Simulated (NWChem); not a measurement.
# BrCl (bromine chloride) at r2SCAN/def2-SVP

Aim: the vertical ionisation energy of BrCl (bromine chloride) at r2SCAN/def2-SVP, from 2 runs. 

Program for the calculation: NWChem 7.3.0.

2 further runs of the same task are left out: 2 that didn't finish.

**Measured values to compare with.**

NIST CCCBDB quotes, for the gas: dipole moment 0.52 D.

How close the calculation comes is told below.

### Step 1. The structure to begin with

BrCl: 2 atoms, total charge 0, spin state singlet. SMILES: `ClBr`. The bond length is the measured one.

Bond lengths: Cl1–Br2 2.136 Å.

### Step 2. The energy at r2SCAN/def2-SVP

File geom.nw:

```
start geom
memory 2200 mb

geometry units angstrom noautosym nocenter noautoz
  Cl       0.000000       0.000000       0.000000
  Br       0.000000       0.000000       2.136065
end

basis spherical bse
  Cl library def2-SVP
  Br library def2-SVP
end

dft
  xc r2scan
  grid fine
  convergence energy 1e-08
  iterations 100
  mulliken
  noprint "final vectors analysis"
end

task dft energy
```

Run with:

```sh
$ nwchem geom.nw > geom.out
```

Log, cut to the lines that bear on the results:

```text
[...]
          Wavefunction type:  closed shell.
          No. of atoms     :     2
          No. of electrons :    52
[...]
          Charge           :     0
          Spin multiplicity:     1
[...]
          AO basis - number of functions:    50
[...]
              XC Information
              --------------
                      r^2SCAN Method XC Functional
               r^2SCAN metaGGA Exchange Functional  1.000
                     r^2SCAN Correlation Potential  1.000
[...]
 d= 0,ls=0.0,diis     1  -3033.8069052887 -3.18D+03  1.21D-02  2.75D-01     0.5
[...]
 d= 0,ls=0.0,diis     8  -3033.8310983560 -2.02D-09  2.75D-06  4.59D-08     2.6
         Total DFT energy =    -3033.831098355972
      One electron energy =    -4509.958912491923
           Coulomb energy =     1448.262447191672
    Exchange-Corr. energy =     -119.536731378955
 Nuclear repulsion energy =      147.402098323235
[...]
      Total Density - Mulliken Population Analysis
     ---------------------------------------------
    Atom       Charge   Shell Charges
 -----------   ------   -------------------------------------------------------
    1 Cl  17    17.07   2.00  1.99  1.27  0.71  5.93  2.10  3.04  0.03
    2 Br  35    34.93   2.00  2.00  1.99  1.48  0.50  6.00  5.98  2.32  2.60  8.20  1.74  0.13
[...]
```

Run time: 3.3 s. Hardware: 1 thread of AMD EPYC 9R45 (Zen 5), shared host; peak memory 0.11 GiB.

### Step 3. The doublet cation at the same level

File calc.nw:

```
START calc
memory total 2200 mb
charge 1

GEOMETRY units au noautosym nocenter noautoz
  Cl   0.00000000   0.00000000   0.00000000
  Br   0.00000000   0.00000000   4.03657783
END

BASIS spherical bse
  * library def2-SVP
END

DFT
  xc r2scan
  mult 2
  grid fine
  convergence energy 1e-08
  maxiter 100
  mulliken
  noprint "final vectors analysis"
END

TASK dft energy
```

Run with:

```sh
$ nwchem calc.nw > calc.out
```

Log, cut to the lines that bear on the results:

```text
[...]
          Wavefunction type:  spin polarized.
          No. of atoms     :     2
          No. of electrons :    51
[...]
          Charge           :     1
          Spin multiplicity:     2
[...]
          AO basis - number of functions:    50
[...]
              XC Information
              --------------
                      r^2SCAN Method XC Functional
               r^2SCAN metaGGA Exchange Functional  1.000
                     r^2SCAN Correlation Potential  1.000
[...]
 d= 0,ls=0.0,diis     1  -3033.1618845668 -3.18D+03  2.08D-02  1.71D+00     0.6
[...]
 d= 0,ls=0.5,diis    40  -3033.4275793168 -9.30D-09  2.16D-08  1.66D-08    15.8
[...]
         Total DFT energy =    -3033.427579323075
      One electron energy =    -4493.100047183076
           Coulomb energy =     1431.425898407148
    Exchange-Corr. energy =     -119.155518419190
 Nuclear repulsion energy =      147.402087872043
[...]
      Total Density - Mulliken Population Analysis
     ---------------------------------------------
    Atom       Charge   Shell Charges
 -----------   ------   -------------------------------------------------------
    1 Cl  17    16.64   2.00  1.99  1.35  0.64  5.93  2.06  2.64  0.04
    2 Br  35    34.36   2.00  2.00  1.99  1.57  0.41  6.00  5.98  2.27  2.08  8.20  1.74  0.13
[...]
      <S2> =      0.7518 (Exact =     0.7500)
[...]
```

It took 17 s on 1 thread of AMD EPYC 9R45 (Zen 5), shared host; peak memory 0.11 GiB.

### Step 4. What came out

At r2SCAN/def2-SVP:

| quantity | value |
| --- | --- |
| singlet BrCl: total energy | -3033.83110 Eh |
| singlet BrCl: dipole moment | 0.51 D |
| doublet cation: total energy | -3033.42758 Eh |
| doublet cation: ⟨S²⟩ | 0.752 |
| vertical ionisation energy (to the doublet cation) | 10.980 eV |

**Reading.** Removing an electron at fixed nuclei costs 10.98 eV (1059 kJ/mol). At r2SCAN/def2-SVP: Experiment gives 0.52 D for the dipole moment (NIST CCCBDB), so the computed value is within 0.01 D.
